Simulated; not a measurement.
# Al3Cu2: energy landscapes, part 2 of 3

Aim: for Al3Cu2, disturb the structure and relax it again and break the symmetry and see whether a relaxation comes back.

DFT PBEsol, scalar-relativistic, plane waves, PAW. The steps go on from the part before.

### 5 Relaxing from there

input.yaml

```yaml
crystal:
  lattice:
    - [4.0774712349, -0.0002599847, -0.0030832833]
    - [-2.0389607708, 3.5201061213, 0.0258603554]
    - [-0.003747934, 0.0341341013, 4.9320490967]
  atoms:
    - { symbol: Al, position: [-0.0628719327, 0.0041344527, -0.0085636054] }
    - { symbol: Al, position: [0.1226262285, 0.592079717, 0.5205676722] }
    - { symbol: Al, position: [0.6623494592, 0.3124605097, 0.5492865933] }
    - { symbol: Cu, position: [0.4041004304, 0.6414761689, 0.8112130138] }
    - { symbol: Cu, position: [0.8737958147, 0.4498491517, 0.1274963261] }
basis:
  ecutwfc: 420
kpoints:
  mp_grid: { grid: [12, 12, 8] }
hamiltonian:
  xc: pbesol
scf:
  occupations: { method: gaussian, width: 0.15 }
output:
  forces: true
  stress: true
  eigenvalues: true
relax:
  adjacent_minimum: "off"
  f_tol: 0.01
  max_steps: 80
  cell: { stress_tol: 0.1 }
```

On the command line:

```
> dft run input.yaml --threads 2 --pin off --max-ram 5120MiB --backend cpu --events-out ev --progress --plain --runs-dir out
```

The log of the run:

```text
Warning: RAYON_NUM_THREADS=2 ignored (pool sized by the plan → 2); use --threads N
Engine: dft, x86_64-unknown-linux-gnu
Pseudopotentials: kind: paw
Pseudopotential: Al, paw, valence charge 3, recommended cutoff 420 eV (normal), Al.paw
Pseudopotential: Cu, paw, valence charge 19, recommended cutoff 420 eV (normal), Cu.paw
Functional definition: PBEsol
  exchange = pbesol_x
  correlation = pbesol_c
Crystal: 5 atoms, lattice volume = 70.784 Å³
Basis set: ecut = 420 eV, 1383 PW (Γ), exchange–correlation on 60×60×72 points (8 copies of the dense FFT grid, shifted against one another)
Bands: 29, of which v1, the nominal top of the filled ones, is band 24 counted from 1 (23 counted from 0)
Symmetry: 1 space group operations
Space group: P1 (ITA 1), of the structure as read, at distance tolerance 4.1e-5 Å
k-points: 580 of 1152 (time reversal used)
Non-local potential: Al, projectors of the file, l = 0: 2, l = 1: 2, l = 2: 1
Non-local potential: Cu, projectors of the file, l = 0: 3, l = 1: 2, l = 2: 3, l = 3: 1
PAW form: soft (Blöchl's): semilocal exchange-correlation on the pseudo side does not see the compensation charge
PAW frozen core: Al, regenerated for the run's functional, and the local potential with it (the file was generated under x = pbe(κ = 0.804, μ = 0.2195149727645171), c = pbe(β = 0.06672455060314922))
PAW frozen core: Cu, regenerated for the run's functional, and the local potential with it (the file was generated under x = pbe(κ = 0.804, μ = 0.2195149727645171), c = pbe(β = 0.06672455060314922))
PAW one-centre angular grid: Al, 110 points (default); XC on 64 Gauss nodes
PAW one-centre angular grid: Cu, 590 points (default); XC on 64 Gauss nodes
Initial density: superposition of atomic densities (neutral atoms: chi_scale 0, normalization atom), corrected by the library's trained network
Initial wavefunctions: pseudopotential atomic-orbital guess
Functional: x = pbesol(κ = 0.804, μ = 0.12345679012345678), c = pbesol(β = 0.046)
SCF iter   1: F=—  HF=-14739.317426 eV  |F-HF|=—  |Δ(HF+E_count)|=         —  Δρ=1.02e-2  dr2=5.38e-2  ethr=1.77e-3  ⟨swp⟩=6.8  Hψ=80599  notcnv=0
preconditioner: auto → Kerker (q_TF=auto, 2.548 Å⁻¹)  [metal: Δε(μ)=0.003 eV  Ē_g=7.822 eV  σ=0.150 eV  W_gap=0.01  n_scr=22 (ndim 8)  ℏωp=24.6 eV  f_vac=0.000  D(μ)=1.44/eV (n_scr^D=8)]
SCF iter   2: F=—  HF=-14739.311833 eV  |F-HF|=—  |Δ(HF+E_count)|=   5.59e-3  Δρ=7.84e-3  dr2=3.41e-2  ethr=1.15e-4  ⟨swp⟩=2.0  Hψ=35602  notcnv=0  defer=364
SCF iter   3: F=—  HF=-14739.305489 eV  |F-HF|=—  |Δ(HF+E_count)|=   6.34e-3  Δρ=3.71e-3  dr2=8.51e-3  ethr=7.26e-5  ⟨swp⟩=2.0  Hψ=24176  notcnv=0  defer=364
SCF iter   4: F=—  HF=-14739.303533 eV  |F-HF|=—  |Δ(HF+E_count)|=   1.96e-3  Δρ=1.33e-3  dr2=1.13e-3  ethr=1.81e-5  ⟨swp⟩=2.5  Hψ=24105  notcnv=0  defer=364
SCF iter   5: F=—  HF=-14739.303263 eV  |F-HF|=—  |Δ(HF+E_count)|=   2.70e-4  Δρ=6.86e-4  dr2=3.52e-4  ethr=2.40e-6  ⟨swp⟩=2.0  Hψ=24797  notcnv=0  defer=364
SCF iter   6: F=—  HF=-14739.303187 eV  |F-HF|=—  |Δ(HF+E_count)|=   7.58e-5  Δρ=2.18e-4  dr2=3.94e-5  ethr=7.48e-7  ⟨swp⟩=2.0  Hψ=23850  notcnv=0  defer=364
SCF iter   7: F=—  HF=-14739.303192 eV  |F-HF|=—  |Δ(HF+E_count)|=   5.46e-6  Δρ=8.02e-5  dr2=6.34e-6  ethr=8.38e-8  ⟨swp⟩=2.1  Hψ=23334  notcnv=0  defer=345
SCF iter   8: F=—  HF=-14739.303191 eV  |F-HF|=—  |Δ(HF+E_count)|=   1.27e-6  Δρ=4.72e-5  dr2=1.43e-6  ethr=1.35e-8  ⟨swp⟩=2.0  Hψ=23404  notcnv=0  defer=339
SCF iter   9: F=—  HF=-14739.303191 eV  |F-HF|=—  |Δ(HF+E_count)|=   2.01e-7  Δρ=1.35e-5  dr2=1.23e-7  ethr=3.03e-9  ⟨swp⟩=2.3  Hψ=23091  notcnv=0  defer=339
SCF iter  10: F=-14739.303191 eV  HF=-14739.303191 eV  |F-HF|=1.05e-8  |Δ(HF+E_count)|=   2.33e-8  Δρ=4.19e-6  dr2=1.21e-8  ethr=2.13e-10  ⟨swp⟩=7.6  Hψ=67691  notcnv=0
SCF 1 converged in 10 iterations: F = -14739.303191 eV  dr2 = 1.21e-8
relax step   1: F+E_penalty+E_count = -14739.30319070 eV  Δ(F+E_penalty+E_count) = +0.000e0 eV  max|allowed force component| = 1.902e1 eV/Å  Δτ_max = 0.0000 Å  P = +58.385 GPa  Ω = 70.784 Å³  (10 SCF iters, dr2 threshold 1.00e-7 eV, accepted)
Crystal: 5 atoms, lattice volume = 76.064 Å³
Basis set: ecut = 420 eV, 1465 PW (Γ), exchange–correlation on 60×60×72 points (8 copies of the dense FFT grid, shifted against one another)
Initial density: handed on by an earlier stage of this run
Initial wavefunctions: those handed on with the density
iter 1 solved again at ethr=1.02e-3 eV; its pass at ethr=3.10e-3 eV (dr2=4.81e-1 eV) is discarded
SCF iter   1: F=—  HF=-14746.419667 eV  |F-HF|=—  |Δ(HF+E_count)|=         —  Δρ=2.64e-2  dr2=4.80e-1  ethr=1.02e-3  ⟨swp⟩=1.0  Hψ=101865  notcnv=0
preconditioner: auto → Kerker (q_TF=auto, 2.518 Å⁻¹)  [metal: Δε(μ)=0.002 eV  Ē_g=7.563 eV  σ=0.150 eV  W_gap=0.01  n_scr=20 (ndim 8)  ℏωp=23.7 eV  f_vac=0.000  D(μ)=1.71/eV (n_scr^D=8)]
SCF iter   2: F=—  HF=-14746.332513 eV  |F-HF|=—  |Δ(HF+E_count)|=   8.72e-2  Δρ=1.97e-2  dr2=1.73e-1  ethr=1.02e-3  ⟨swp⟩=2.1  Hψ=27505  notcnv=0
SCF iter   3: F=—  HF=-14746.299305 eV  |F-HF|=—  |Δ(HF+E_count)|=   3.32e-2  Δρ=1.24e-2  dr2=1.04e-1  ethr=3.68e-4  ⟨swp⟩=2.0  Hψ=32138  notcnv=0  defer=480
SCF iter   4: F=—  HF=-14746.274445 eV  |F-HF|=—  |Δ(HF+E_count)|=   2.49e-2  Δρ=3.00e-3  dr2=6.64e-3  ethr=2.21e-4  ⟨swp⟩=2.0  Hψ=25763  notcnv=0  defer=480
SCF iter   5: F=—  HF=-14746.276250 eV  |F-HF|=—  |Δ(HF+E_count)|=   1.81e-3  Δρ=5.38e-3  dr2=1.41e-2  ethr=1.41e-5  ⟨swp⟩=2.0  Hψ=31966  notcnv=0  defer=478
SCF iter   6: F=—  HF=-14746.273218 eV  |F-HF|=—  |Δ(HF+E_count)|=   3.03e-3  Δρ=3.42e-4  dr2=1.18e-4  ethr=1.41e-5  ⟨swp⟩=2.0  Hψ=24879  notcnv=0  defer=478
SCF iter   7: F=—  HF=-14746.273296 eV  |F-HF|=—  |Δ(HF+E_count)|=   7.82e-5  Δρ=4.07e-4  dr2=9.95e-5  ethr=2.51e-7  ⟨swp⟩=2.3  Hψ=27762  notcnv=0  defer=477
SCF iter   8: F=—  HF=-14746.273280 eV  |F-HF|=—  |Δ(HF+E_count)|=   1.62e-5  Δρ=8.03e-5  dr2=4.22e-6  ethr=2.12e-7  ⟨swp⟩=2.2  Hψ=23610  notcnv=0  defer=477
SCF iter   9: F=-14746.273280 eV  HF=-14746.273280 eV  |F-HF|=2.81e-7  |Δ(HF+E_count)|=   3.10e-8  Δρ=2.13e-5  dr2=4.54e-7  ethr=1.06e-9  ⟨swp⟩=6.9  Hψ=81247  notcnv=0
SCF 2 converged in 9 iterations: F = -14746.273280 eV  dr2 = 4.54e-7
relax step   2: F+E_penalty+E_count = -14746.27327980 eV  Δ(F+E_penalty+E_count) = -6.970e0 eV  max|allowed force component| = 7.817e0 eV/Å  Δτ_max = 0.1551 Å  P = +26.531 GPa  Ω = 76.064 Å³  energy of the carried Pulay correction = -2.284e-3 eV  (9 SCF iters, dr2 threshold 5.00e-7 eV, accepted)
Crystal: 5 atoms, lattice volume = 78.581 Å³
Basis set: ecut = 420 eV, 1537 PW (Γ), exchange–correlation on 60×60×72 points (8 copies of the dense FFT grid, shifted against one another)
iter 1 solved again at ethr=9.64e-4 eV; its pass at ethr=3.10e-3 eV (dr2=4.53e-1 eV) is discarded
SCF iter   1: F=—  HF=-14749.767942 eV  |F-HF|=—  |Δ(HF+E_count)|=         —  Δρ=2.91e-2  dr2=4.55e-1  ethr=9.64e-4  ⟨swp⟩=1.0  Hψ=101816  notcnv=0
preconditioner: auto → Kerker (q_TF=auto, 2.504 Å⁻¹)  [metal: Δε(μ)=0.003 eV  Ē_g=7.143 eV  σ=0.150 eV  W_gap=0.01  n_scr=20 (ndim 8)  ℏωp=23.3 eV  f_vac=0.000  D(μ)=1.63/eV (n_scr^D=8)]
SCF iter   2: F=—  HF=-14749.624806 eV  |F-HF|=—  |Δ(HF+E_count)|=   1.43e-1  Δρ=1.60e-2  dr2=1.59e-1  ethr=9.64e-4  ⟨swp⟩=2.0  Hψ=19725  notcnv=0  defer=1
SCF iter   3: F=—  HF=-14749.566966 eV  |F-HF|=—  |Δ(HF+E_count)|=   5.78e-2  Δρ=6.82e-3  dr2=2.30e-2  ethr=3.38e-4  ⟨swp⟩=2.1  Hψ=29544  notcnv=0  defer=1
SCF iter   4: F=—  HF=-14749.561105 eV  |F-HF|=—  |Δ(HF+E_count)|=   5.86e-3  Δρ=1.47e-3  dr2=2.49e-3  ethr=4.89e-5  ⟨swp⟩=2.1  Hψ=25328  notcnv=0  defer=1
SCF iter   5: F=—  HF=-14749.560556 eV  |F-HF|=—  |Δ(HF+E_count)|=   5.49e-4  Δρ=3.73e-4  dr2=1.80e-4  ethr=5.30e-6  ⟨swp⟩=2.2  Hψ=25111  notcnv=0  defer=1
SCF iter   6: F=—  HF=-14749.560493 eV  |F-HF|=—  |Δ(HF+E_count)|=   6.31e-5  Δρ=1.50e-4  dr2=2.01e-5  ethr=3.83e-7  ⟨swp⟩=2.0  Hψ=28049  notcnv=0  defer=1
SCF iter   7: F=—  HF=-14749.560491 eV  |F-HF|=—  |Δ(HF+E_count)|=   2.25e-6  Δρ=1.61e-4  dr2=1.32e-5  ethr=4.27e-8  ⟨swp⟩=2.0  Hψ=29740  notcnv=0  defer=1
SCF iter   8: F=—  HF=-14749.560488 eV  |F-HF|=—  |Δ(HF+E_count)|=   2.86e-6  Δρ=3.24e-5  dr2=7.76e-7  ethr=2.80e-8  ⟨swp⟩=2.0  Hψ=28008  notcnv=0  defer=1
SCF iter   9: F=-14749.560488 eV  HF=-14749.560488 eV  |F-HF|=6.70e-8  |Δ(HF+E_count)|=   5.02e-8  Δρ=1.21e-5  dr2=1.79e-7  ethr=1.06e-9  ⟨swp⟩=7.4  Hψ=83702  notcnv=0
SCF 3 converged in 9 iterations: F = -14749.560488 eV  dr2 = 1.79e-7
relax step   3: F+E_penalty+E_count = -14749.56048803 eV  Δ(F+E_penalty+E_count) = -3.287e0 eV  max|allowed force component| = 2.960e0 eV/Å  Δτ_max = 0.1929 Å  P = +7.710 GPa  Ω = 78.581 Å³  energy of the carried Pulay correction = -3.316e-3 eV  (9 SCF iters, dr2 threshold 5.00e-7 eV, accepted)
[... from here on, the SCF cycles and remarks between the steps are left out ...]
relax step   4: F+E_penalty+E_count = -14750.85636301 eV  Δ(F+E_penalty+E_count) = -1.296e0 eV  max|allowed force component| = 1.651e0 eV/Å  Δτ_max = 0.1921 Å  P = +1.766 GPa  Ω = 77.294 Å³  energy of the carried Pulay correction = -2.793e-3 eV  (8 SCF iters, dr2 threshold 5.00e-7 eV, accepted)
relax step   5: F+E_penalty+E_count = -14751.28320508 eV  Δ(F+E_penalty+E_count) = -4.268e-1 eV  max|allowed force component| = 7.542e-1 eV/Å  Δτ_max = 0.1996 Å  P = +2.621 GPa  Ω = 74.885 Å³  energy of the carried Pulay correction = -1.789e-3 eV  (8 SCF iters, dr2 threshold 5.00e-7 eV, accepted)
relax step   6: F+E_penalty+E_count = -14751.54437406 eV  Δ(F+E_penalty+E_count) = -2.612e-1 eV  max|allowed force component| = 4.853e-1 eV/Å  Δτ_max = 0.2000 Å  P = +1.427 GPa  Ω = 74.544 Å³  energy of the carried Pulay correction = -1.643e-3 eV  (8 SCF iters, dr2 threshold 5.00e-7 eV, accepted)
relax step   7: F+E_penalty+E_count = -14751.75605651 eV  Δ(F+E_penalty+E_count) = -2.117e-1 eV  max|allowed force component| = 3.620e-1 eV/Å  Δτ_max = 0.2000 Å  P = +0.224 GPa  Ω = 74.031 Å³  energy of the carried Pulay correction = -1.424e-3 eV  (8 SCF iters, dr2 threshold 5.00e-7 eV, accepted)
relax step   8: F+E_penalty+E_count = -14751.93122213 eV  Δ(F+E_penalty+E_count) = -1.752e-1 eV  max|allowed force component| = 4.248e-1 eV/Å  Δτ_max = 0.1957 Å  P = -0.923 GPa  Ω = 73.723 Å³  energy of the carried Pulay correction = -1.292e-3 eV  (8 SCF iters, dr2 threshold 5.00e-7 eV, accepted)
relax step   9: F+E_penalty+E_count = -14752.03956487 eV  Δ(F+E_penalty+E_count) = -1.083e-1 eV  max|allowed force component| = 4.204e-2 eV/Å  Δτ_max = 0.1322 Å  P = -0.386 GPa  Ω = 72.753 Å³  energy of the carried Pulay correction = -8.713e-4 eV  (8 SCF iters, dr2 threshold 5.00e-7 eV, accepted)
relax step  10: F+E_penalty+E_count = -14752.04438498 eV  Δ(F+E_penalty+E_count) = -4.820e-3 eV  max|allowed force component| = 1.031e-2 eV/Å  Δτ_max = 0.0092 Å  P = -0.025 GPa  Ω = 72.498 Å³  energy of the carried Pulay correction = -7.599e-4 eV  (6 SCF iters, dr2 threshold 5.00e-7 eV, accepted)
relax step  11: F+E_penalty+E_count = -14752.04501879 eV  Δ(F+E_penalty+E_count) = -6.338e-4 eV  max|allowed force component| = 2.709e-3 eV/Å  Δτ_max = 0.0061 Å  P = +0.016 GPa  Ω = 72.467 Å³  energy of the carried Pulay correction = -7.463e-4 eV  (6 SCF iters, dr2 threshold 2.68e-7 eV, accepted)
relax step  12: F+E_penalty+E_count = -14752.04583882 eV  Δ(F+E_penalty+E_count) = -8.200e-4 eV  max|allowed force component| = 2.685e-3 eV/Å  Δτ_max = 0.0000 Å  P = +0.027 GPa  Ω = 72.467 Å³  stress off target by 1.07e-1 GPa  SCF on the basis re-selected at this cell (its energy is not comparable with the rows above)  (6 SCF iters)
relax step  13: F+E_penalty+E_count = -14752.04585161 eV  Δ(F+E_penalty+E_count) = -1.279e-5 eV  max|allowed force component| = 5.284e-4 eV/Å  Δτ_max = 0.0006 Å  P = -0.006 GPa  Ω = 72.488 Å³  energy of the carried Pulay correction = -8.805e-6 eV  (6 SCF iters, dr2 threshold 2.89e-8 eV, accepted)
iter 1 solved again at ethr=1.07e-7 eV; its pass at ethr=3.10e-3 eV (dr2=5.05e-5 eV) is discarded
SCF iter   1: F=—  HF=-14752.045866 eV  |F-HF|=—  |Δ(HF+E_count)|=         —  Δρ=1.33e-6  dr2=7.16e-10  ethr=1.07e-7  ⟨swp⟩=3.0  Hψ=117643  notcnv=0
eigensolver tolerance schedule: the retry pair's looser diagonalisation over-reported the residual by 70476.94 of it (diagonalisation noise at an unbounded share of the residual, at the tolerance the schedule requests for it); recorded, not acted on — ethr = c·dr2/N_el stays at c = 1.0e-1
preconditioner: auto → Kerker (q_TF=auto, 2.538 Å⁻¹)  [metal: Δε(μ)=0.025 eV  Ē_g=7.622 eV  σ=0.150 eV  W_gap=0.09  n_scr=22 (ndim 8)  ℏωp=24.3 eV  f_vac=0.000  D(μ)=1.33/eV (n_scr^D=8)]
SCF iter   2: F=—  HF=-14752.045860 eV  |F-HF|=—  |Δ(HF+E_count)|=   6.27e-6  Δρ=7.82e-7  dr2=2.50e-10  ethr=1.52e-12  ⟨swp⟩=3.1  Hψ=39867  notcnv=0
iter 3 did not close the SCF: its close was put off for the readings that it lacked (scf_convergence_deferred on its scf_iter line)
SCF iter   3: F=-14752.045860 eV  HF=-14752.045860 eV  |F-HF|=3.64e-12  |Δ(HF+E_count)|=  4.00e-11  Δρ=4.32e-7  dr2=8.61e-11  ethr=1.00e-12  ⟨swp⟩=1.0  Hψ=16820  notcnv=0
iter 4 did not close the SCF: its close was put off for the readings that it lacked (scf_convergence_deferred on its scf_iter line)
SCF iter   4: F=-14752.045860 eV  HF=-14752.045860 eV  |F-HF|=3.64e-11  |Δ(HF+E_count)|=  1.82e-11  Δρ=2.29e-7  dr2=2.57e-11  ethr=1.00e-12  ⟨swp⟩=1.0  Hψ=16820  notcnv=0
iter 5 did not close the SCF: its close was put off for the readings that it lacked (scf_convergence_deferred on its scf_iter line)
SCF iter   5: F=-14752.045860 eV  HF=-14752.045860 eV  |F-HF|=0.00e0  |Δ(HF+E_count)|=  7.28e-12  Δρ=4.80e-8  dr2=1.90e-12  ethr=1.00e-12  ⟨swp⟩=1.0  Hψ=16820  notcnv=0
iter 6 did not close the SCF: its close was put off for the readings that it lacked (scf_convergence_deferred on its scf_iter line)
SCF iter   6: F=-14752.045860 eV  HF=-14752.045860 eV  |F-HF|=1.82e-12  |Δ(HF+E_count)|=  1.82e-12  Δρ=2.17e-8  dr2=2.95e-13  ethr=1.00e-12  ⟨swp⟩=1.0  Hψ=16820  notcnv=0
SCF iter   7: F=-14752.045860 eV  HF=-14752.045860 eV  |F-HF|=5.46e-12  |Δ(HF+E_count)|=    0.00e0  Δρ=3.87e-9  dr2=2.23e-14  ethr=1.00e-12  ⟨swp⟩=1.0  Hψ=36053  notcnv=0
SCF 14 converged in 7 iterations: F = -14752.045860 eV  dr2 = 2.23e-14
relax step  14: F+E_penalty+E_count = -14752.04585995 eV  Δ(F+E_penalty+E_count) = -8.348e-6 eV  max|allowed force component| = 5.306e-4 eV/Å  Δτ_max = 0.0000 Å  P = -0.006 GPa  Ω = 72.488 Å³  stress off target by 1.14e-2 GPa  SCF on the basis re-selected at this cell (its energy is not comparable with the rows above)  (7 SCF iters)
basis re-selected at this cell: Δ(F+E_penalty+E_count) = -8.348e-6 eV, ΔP = +0.000 GPa vs the last step (what re-selecting the basis moved, of the pressure what is left beyond the Pulay correction that the steps carried, after the strain that the cell walked since its last selection, with what the two solves' SCF thresholds leave and, on support functions, any second-order correction that the steps lacked; it is no measure of the basis error at this ecutwfc). This SCF's stress stands 1.14e-2 GPa from its target on what of the cell is left free (relax.cell.stress_tol is 1.00e-1 GPa) and its largest allowed force component is 5.31e-4 eV/Å (relax.f_tol is 1.00e-2 eV/Å): within both
SCF converged after 7 iterations
Free energy (F): -14752.045860 eV
Harris-Foulkes:  -14752.045860 eV  (|F-HF|=5.46e-12)
Internal energy: -14752.030950 eV  (E = F + TS)
E sigma→0 (E₀):  -14752.038405 eV
Entropy (-TS):   -0.014910 eV (-2.982 meV/atom)
Fermi energy:    11.262493 eV
--- Per-component energies (eV) ---
  E_band       = -932.217144
  E_kinetic    = 672.036554
  E_local      = -11634.339086  (includes V_loc(G=0)·N_el)
  E_nonlocal   = 803.105831
  E_hartree    = 5221.677173
  E_xc         = -299.326993
  E_vxc        = -322.387893  (∫ρ·V_xc dr)
  E_paw        = -4608.249491  (= ΣΔE_a)
  E_vpaw       = -893.987411  (= ΣTr[D̂ρ^β])
  E_aug_tail   = 0.000505  (compensation charges beyond the density's cutoff)
  E_ewald      = -4907.405263
  E_core_change = 0.469821  (= ΣΔE_core)
  E_smearing   = -0.014910  (= −TS)
  E_closure    = -0.000000  (closes the sum)
  Σ components = -14752.045860   (vs F -14752.045860, Δ=0.00e0)
--- Forces (eV/Å), atoms counted from 1 ---
  atom   1  Al    -0.00001611    -0.00001289    -0.00000336
  atom   2  Al     0.00014214     0.00000444    -0.00017085
  atom   3  Al    -0.00015863     0.00000430     0.00013506
  atom   4  Cu     0.00053062     0.00024496    -0.00018630
  atom   5  Cu    -0.00049801    -0.00024082     0.00022546
  max |Σ_I F_I| component: 6.26e-9 eV/Å
--- Stress (GPa, compression-positive) ---
       -0.004600      -0.003995       0.002676
       -0.003995      -0.002339      -0.001639
        0.002676      -0.001639      -0.010376
  P = ⅓ Tr σ = -0.0058 GPa (-0.058 kbar)
--- Band table (eV; the first three rows and the last of 580) ---
  k-point 0: bands = ["-102.7352", "-102.7338", "-60.2528", "-60.2468", "-60.2416", "-60.2416", "-60.2346", "-60.2346", "-0.0302", "4.8270", "5.3452", "5.9096", "5.9097", "6.2705", "6.2706", "6.7835", "6.7836", "7.1673", "7.1675", "7.6254", "7.6344", "11.0506", "11.0514", "12.6026", "12.6031", "13.7465", "14.1167", "16.5841", "16.5881"]
  k-point 1: bands = ["-102.7352", "-102.7338", "-60.2528", "-60.2468", "-60.2416", "-60.2416", "-60.2346", "-60.2346", "0.0587", "4.2495", "5.5738", "5.8967", "5.8967", "6.2624", "6.2625", "6.8047", "6.8047", "7.1280", "7.1672", "7.1673", "8.6577", "11.1519", "11.1528", "12.6526", "12.6531", "13.7682", "14.1697", "15.7519", "15.7531"]
  k-point 2: bands = ["-102.7352", "-102.7338", "-60.2528", "-60.2468", "-60.2416", "-60.2416", "-60.2346", "-60.2346", "0.3187", "3.3368", "5.7450", "5.8677", "5.8678", "6.2415", "6.2416", "6.8606", "6.8606", "6.9453", "7.1609", "7.1611", "10.1001", "11.4495", "11.4505", "12.7846", "12.7853", "13.8311", "14.3166", "14.7081", "14.7088"]
  k-point 579: bands = ["-102.7347", "-102.7342", "-60.2518", "-60.2503", "-60.2423", "-60.2385", "-60.2353", "-60.2340", "3.7034", "3.7913", "4.2333", "4.8973", "5.8939", "6.3574", "6.3971", "6.6059", "6.6278", "6.6482", "6.9996", "7.1002", "7.1666", "7.7759", "9.4838", "11.1010", "11.9964", "12.2063", "16.3676", "16.5979", "16.7658"]
--- Relaxed structure (12 steps of the walk, 12 accepted, 2 SCFs on fresh bases) ---
  F+E_penalty+E_count = -14752.04585995 eV   max|allowed force component| = 5.306e-4 eV/Å   (the final SCF, on the basis selected at the relaxed cell)
  cell:  # Å, volume = 72.4877 Å³
    - [4.098626944079049, 0.00018804114846162967, -0.00018377698909434427]
    - [-2.049152172114366, 3.549468564382639, 0.00017371498448166475]
    - [-0.00022041375056359482, 0.00011219648394267256, 4.982546332154464]
  atoms:
    - { symbol: Al, position: [3.516314821007236e-7, 3.9755092844788094e-7, 2.9019142924269794e-7] }
    - { symbol: Al, position: [0.3333249862646991, 0.666677496435194, 0.3514612805797918] }
    - { symbol: Al, position: [0.6666755281017432, 0.33332200300816167, 0.6485391422560594] }
    - { symbol: Cu, position: [0.33331744589613105, 0.6666445704534026, 0.8423181737542889] }
    - { symbol: Cu, position: [0.6666816882059444, 0.33335553255231354, 0.1576811132184307] }
```

Run time: 5.3 min. Hardware: 2 threads of AMD EPYC 9R45 (Zen 5), shared host; peak memory 1.2 GiB.

The steps of the relaxation:

| step | energy from step 1 (eV/cell) | largest force component (eV/Å) | pressure (GPa) | volume (Å³) |
| --- | --- | --- | --- | --- |
| 1 | 0.0000 | 19.0230 | 58.39 | 70.78 |
| 2 | -6.9701 | 7.8173 | 26.53 | 76.06 |
| 3 | -10.2573 | 2.9600 | 7.71 | 78.58 |
| 4 | -11.5532 | 1.6510 | 1.77 | 77.29 |
| 5 | -11.9800 | 0.7542 | 2.62 | 74.89 |
| 6 | -12.2412 | 0.4853 | 1.43 | 74.54 |
| 7 | -12.4529 | 0.3620 | 0.22 | 74.03 |
| 8 | -12.6280 | 0.4248 | -0.92 | 73.72 |
| 9 | -12.7364 | 0.0420 | -0.39 | 72.75 |
| 10 | -12.7412 | 0.0103 | -0.02 | 72.50 |
| 11 | -12.7418 | 0.0027 | 0.02 | 72.47 |
| 12 | -12.7426 | 0.0027 | 0.03 | 72.47 |
| 13 | -12.7427 | 0.0005 | -0.01 | 72.49 |
| 14 | -12.7427 | 0.0005 | -0.01 | 72.49 |

Step 1 is the start. Steps 12, 14 each repeat the geometry before them on a plane-wave basis chosen anew, so the energy can jump there without any move.

|  | before | after | change |
| --- | --- | --- | --- |
| a (Å) | 4.077 | 4.099 | +0.5 % |
| b (Å) | 4.068 | 4.099 | +0.7 % |
| c (Å) | 4.932 | 4.983 | +1.0 % |
| α (°) | 89.27 | 90.00 | +0.8 % |
| β (°) | 90.09 | 90.01 | -0.1 % |
| γ (°) | 120.08 | 120.00 | -0.1 % |
| volume (Å³/atom) | 14.16 | 14.50 | +2.4 % |
| shortest distance (Å) | 1.641 | 2.446 | +49.0 % |
| space group (0.01 Å) | P1 | P-3m1 | changed |

### 6 The disturbance

Atom 2 moved 0.06 Å. Displacements in the unstrained cell, with the mean shift removed:

```
atom  ux (Å)  uy (Å)  uz (Å)
 Al1   0.004  -0.009   0.007
 Al2  -0.015   0.035  -0.030
 Al3   0.004  -0.009   0.007
 Cu4   0.004  -0.009   0.007
 Cu5   0.004  -0.009   0.007
```

(Continued in part 3 of 3.)
